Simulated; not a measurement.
# FGaGeH4: single points with varied inputs, part 2 of 2

Gaussian basis; the settings change from run to run.

### Step 7. wB97M-V/aug-cc-pVTZ

Options: atoms shaken by 0.08 Å, density fitting with def2-universal-jkfit, high accuracy.

Input file in.yaml:

```yaml
crystal:
  periodic: [false, false, false]
  atoms:
    - {symbol: F, position_ang: [-2.030573, -1.265718, 0.408812]}
    - {symbol: Ga, position_ang: [-0.436219, -1.264241, 0.112554]}
    - {symbol: Ge, position_ang: [0.469270, 0.917839, -0.064607]}
    - {symbol: H, position_ang: [0.164225, -2.874617, -0.263251]}
    - {symbol: H, position_ang: [0.107068, 1.714613, -1.368363]}
    - {symbol: H, position_ang: [-0.153975, 1.778738, 1.192649]}
    - {symbol: H, position_ang: [1.998224, 0.917834, 0.056364]}
basis:
  gaussian: {orbitals: aug-cc-pVTZ, fitting: {mean_field: def2-universal-jkfit}}
hamiltonian: {xc: {name: wB97M-V}}
accuracy: high
```

On the command line:

```sh
$ dft run in.yaml --threads 2 --pin off --events-out ev --progress --plain --max-ram 22528MiB --backend cpu
```

Standard output, cut to the lines that bear on the results:

```text
Functional definition: wB97M-V
  name "wB97M-V"
  cite "Mardirossian & Head-Gordon, J. Chem. Phys. 144, 214110 (2016) doi:10.1063/1.4952647"
  cite "Becke, J. Chem. Phys. 107, 8554 (1997) doi:10.1063/1.475007"
  cite "Vydrov & Van Voorhis, J. Chem. Phys. 133, 244103 (2010) doi:10.1063/1.3521275"
  # Of w^i u^j: cxij and so on, Table III.
[...]
  gx(w, u) = 1 - cx + cx01*u + cx10*w
  gss(w, u) = css00 + css04*u^4 + css10*w + css20*w^2 + css43*w^4*u^3
  gos(w, u) = cos00 + cos10*w + (cos20 + cos21*u)*w^2 + (cos60 + cos61*u)*w^6
[...]
      + integral(e_c_pw_mod_opposite_spin*gos(b97_w_opposite, b97_u_opposite)) + vv10(b, c)
681 factors; integrals over basis functions are off by at most 1.2e0 eV
681 factors; integrals over basis functions are off by at most 2.3e-3 eV
[...]
mean field -111674.83543400 eV, -4103.9745062775 hartree, gradient 3.8e-8 eV, S^2 0.000000; 0 other end points of the search recorded, 0 dependent functions left out
reference -111674.83544312 eV, -4103.9745066124 hartree; 38, 38 occupied and 218, 218 virtual orbitals, 681 factors
Total energy: -111674.83544312 eV, -4103.9745066124 hartree
```

Wall time 50 s (2 threads of AMD EPYC 7R13, shared host); peak memory 1.2 GiB.

### Step 8. r2SCAN0/pcseg-2

This run has coordinates scaled by 0.92, D3(BJ) dispersion.

Input file in.yaml:

```yaml
crystal:
  periodic: [false, false, false]
  atoms:
    - {symbol: F, position_ang: [-1.996757, -1.243862, 0.290959]}
    - {symbol: Ga, position_ang: [-0.391874, -1.196440, 0.051163]}
    - {symbol: Ge, position_ang: [0.420167, 0.889737, -0.047334]}
    - {symbol: H, position_ang: [0.191266, -2.507939, -0.061200]}
    - {symbol: H, position_ang: [0.047962, 1.485192, -1.275711]}
    - {symbol: H, position_ang: [-0.103049, 1.674488, 1.004996]}
    - {symbol: H, position_ang: [1.832285, 0.898814, 0.037137]}
basis:
  gaussian: {orbitals: pcseg-2}
hamiltonian: {xc: {name: r2SCAN0}, dispersion: d3bj}
```

Launched as before.

Standard output, cut to the lines that bear on the results:

```text
Warning: the engine holds no damping parameters fitted to this dispersion correction and functional, so the run takes those fitted to r2scan0 beside the three-body term, which d3bj leaves out (hamiltonian.dispersion, under Limitations)
Functional definition: r2SCAN0
  name "r2SCAN0"
  cite "Bursch, Neugebauer, Ehlert & Grimme, J. Chem. Phys. 156, 134105 (2022) doi:10.1063/5.0086040"
  cite "Furness, Kaplan, Ning, Perdew & Sun, J. Phys. Chem. Lett. 11, 8208 (2020) doi:10.1021/acs.jpclett.0c02405"
  cite "Furness, Kaplan, Ning, Perdew & Sun, J. Phys. Chem. Lett. 11, 9248 (2020) doi:10.1021/acs.jpclett.0c03077"
  parent r2scan
[...]
1162 factors; their error is unknown
[...]
mean field -111677.91953285 eV, -4104.0878448197 hartree, gradient 1.4e-5 eV, S^2 0.000000; 0 other end points of the search recorded, 0 dependent functions left out
reference -111677.91954680 eV, -4104.0878453322 hartree; 38, 38 occupied and 134, 134 virtual orbitals, 1162 factors
Total energy: -111677.95630670 eV, -4104.0891962335 hartree
```

It took 4.1 s on 2 threads of AMD EPYC 7R13, shared host; peak memory 0.52 GiB.

### Step 9. MP2/6-31G*

This run has correlated electrons set to all, the search for lower states set to off.

Input file in.yaml:

```yaml
crystal:
  periodic: [false, false, false]
  atoms:
    - {symbol: F, position_ang: [-2.170388, -1.352024, 0.316259]}
    - {symbol: Ga, position_ang: [-0.425950, -1.300478, 0.055612]}
    - {symbol: Ge, position_ang: [0.456704, 0.967106, -0.051450]}
    - {symbol: H, position_ang: [0.207898, -2.726020, -0.066522]}
    - {symbol: H, position_ang: [0.052133, 1.614339, -1.386642]}
    - {symbol: H, position_ang: [-0.112010, 1.820096, 1.092387]}
    - {symbol: H, position_ang: [1.991614, 0.976971, 0.040366]}
basis:
  gaussian: {orbitals: "6-31G*"}
hamiltonian: {xc: {name: HF}}
correlation: {method: mp2, electrons: all}
scf: {lower_state_search: off}
output: {forces: true}
```

Launched as before.

Standard output, cut to the lines that bear on the results:

```text
Functional definition: HF
  name "HF"
  cite "Fock, Z. Phys. 61, 126 (1930) doi:10.1007/BF01340294"
  parent pbe
[...]
875 factors; integrals over basis functions are off by at most 9.4e-4 eV
[...]
mean field -111562.39949169 eV, -4099.8425616093 hartree, gradient 1.2e-6 eV, S^2 0.000000; 0 other end points of the search recorded, 0 dependent functions left out
reference -111562.39949169 eV, -4099.8425616093 hartree; 38, 38 occupied and 55, 55 virtual orbitals, 875 factors
second order -21.57127504 eV of doubles, -0.00000000 eV of singles
[...]
Total energy: -111583.97076673 eV, -4100.6352913455 hartree
Atom 0 at    -2.170388    -1.352024     0.316259 Å, force    -0.106871    -0.038056     0.012576 eV/Å
Atom 1 at    -0.425950    -1.300478     0.055612 Å, force     0.038083     0.262343     0.003572 eV/Å
Atom 2 at     0.456704     0.967106    -0.051450 Å, force    -0.004238    -0.225402    -0.001947 eV/Å
Atom 3 at     0.207898    -2.726020    -0.066522 Å, force     0.068241    -0.071288    -0.011513 eV/Å
Atom 4 at     0.052133     1.614339    -1.386642 Å, force    -0.023657     0.031509    -0.047775 eV/Å
Atom 5 at    -0.112010     1.820096     1.092387 Å, force    -0.029514     0.031669     0.041978 eV/Å
Atom 6 at     1.991614     0.976971     0.040366 Å, force     0.057957     0.009225     0.003108 eV/Å
Dipole moment:     0.433784     0.054375    -0.060793 e Å
Checks for a lower state left out: starts, cluster_reference, orbital_swaps, neighbouring_geometries, increment
```

Run time: 2.5 s. Hardware: 2 threads of AMD EPYC 7R13, shared host.

Largest force 0.265 eV/Å, dipole 2.12 D.

### Step 10. revPBE0/def2-mTZVPP

This run has multiplicity 3, coordinates scaled by 0.96.

Input file in.yaml:

```yaml
crystal:
  periodic: [false, false, false]
  atoms:
    - {symbol: F, position_ang: [-2.083573, -1.297943, 0.303609]}
    - {symbol: Ga, position_ang: [-0.408912, -1.248459, 0.053388]}
    - {symbol: Ge, position_ang: [0.438435, 0.928422, -0.049392]}
    - {symbol: H, position_ang: [0.199582, -2.616980, -0.063861]}
    - {symbol: H, position_ang: [0.050047, 1.549766, -1.331177]}
    - {symbol: H, position_ang: [-0.107529, 1.747292, 1.048691]}
    - {symbol: H, position_ang: [1.911949, 0.937892, 0.038752]}
basis:
  gaussian: {orbitals: def2-mTZVPP}
magnetization: {spin_polarized: true, initial_magnetization: 2}
hamiltonian: {xc: {name: revPBE0}}
output: {forces: true}
```

Same command.

Standard output, cut to the lines that bear on the results:

```text
Functional definition: revPBE0
  name "revPBE0"
  cite "Zhang & Yang, Phys. Rev. Lett. 80, 890 (1998) doi:10.1103/PhysRevLett.80.890"
  cite "Adamo & Barone, J. Chem. Phys. 110, 6158 (1999) doi:10.1063/1.478522"
  cite "Perdew, Burke & Ernzerhof, Phys. Rev. Lett. 77, 3865 (1996) doi:10.1103/PhysRevLett.77.3865"
[...]
1075 factors; integrals over basis functions are off by at most 1.8e-3 eV
[...]
mean field -111666.75630841 eV, -4103.6776038881 hartree, gradient 5.1e-5 eV, S^2 2.004089; 0 other end points of the search recorded, 0 dependent functions left out
[...]
reference -111666.75634949 eV, -4103.6776053979 hartree; 39, 37 occupied and 77, 79 virtual orbitals, 1075 factors
Total energy: -111666.75634949 eV, -4103.6776053979 hartree
Atom 0 at    -2.083573    -1.297943     0.303609 Å, force    -2.630962     0.298060     0.380244 eV/Å
Atom 1 at    -0.408912    -1.248459     0.053388 Å, force     0.969892    -1.156566    -0.027590 eV/Å
Atom 2 at     0.438435     0.928422    -0.049392 Å, force     0.702895     1.012071    -0.088221 eV/Å
Atom 3 at     0.199582    -2.616980    -0.063861 Å, force     1.000690    -0.715533    -0.158780 eV/Å
Atom 4 at     0.050047     1.549766    -1.331177 Å, force    -0.496613     0.489755    -1.234375 eV/Å
Atom 5 at    -0.107529     1.747292     1.048691 Å, force    -0.709622     0.493068     1.054010 eV/Å
Atom 6 at     1.911949     0.937892     0.038752 Å, force     1.163721    -0.420854     0.074711 eV/Å
Dipole moment:     0.557575     0.451961    -0.085927 e Å
```

Wall time 4 s (2 threads of AMD EPYC 7R13, shared host).

Largest force 2.675 eV/Å, dipole 3.47 D, ⟨S²⟩ 2.004.

### Step 11. All runs side by side

```tsv
level	charge	multiplicity	geometry	functions	energy (eV)	time
r2SCAN/cc-pVTZ	0	1	relaxed	172	-111680.828	3.8 s
wPBEh/def2-SVP	0	1	relaxed	98	-111646.636	3.9 s
r2SCANh/aug-pcseg-2	0	3	relaxed	256	-111676.006	86 s
B97M-V/def2-SVPD	0	1	relaxed	131	-111642.153	7 s
CAM-B3LYP/aug-cc-pVDZ	0	1	scaled	131	-111682.380	4.7 s
wB97M-V/aug-cc-pVTZ	0	1	shaken	256	-111674.835	50 s
r2SCAN0/pcseg-2	0	1	scaled	172	-111677.956	4.1 s
MP2/6-31G*	0	1	relaxed	93	-111583.971	2.5 s
revPBE0/def2-mTZVPP	0	3	scaled	116	-111666.756	4 s
```

### Step 12. What came out

This closing draws on all 2 parts.

```
                                         quantity                      value
                                             runs                          9
                                         quickest          MP2/6-31G*, 2.5 s
                                          slowest  r2SCANh/aug-pcseg-2, 86 s
spread of total energies, same state and geometry                    96.9 eV
                  dipole, same state and geometry             2.10 to 2.29 D
```

In words: r2SCANh/aug-pcseg-2 took 35 times as long as MP2/6-31G*. The jobs differ in tasks and options as well as level. Total energies at one charge and spin differ by 97 eV between levels, so only differences within one level mean anything. At the PBE0-D4/def2-TZVP geometry and in the same state, runs without warnings or point charges leave forces up to 0.29 eV/Å (B97M-V/def2-SVPD), against 2.9 eV/Å where the atoms were moved. At that geometry and state the dipole changes by 9 % between the lowest and highest value.
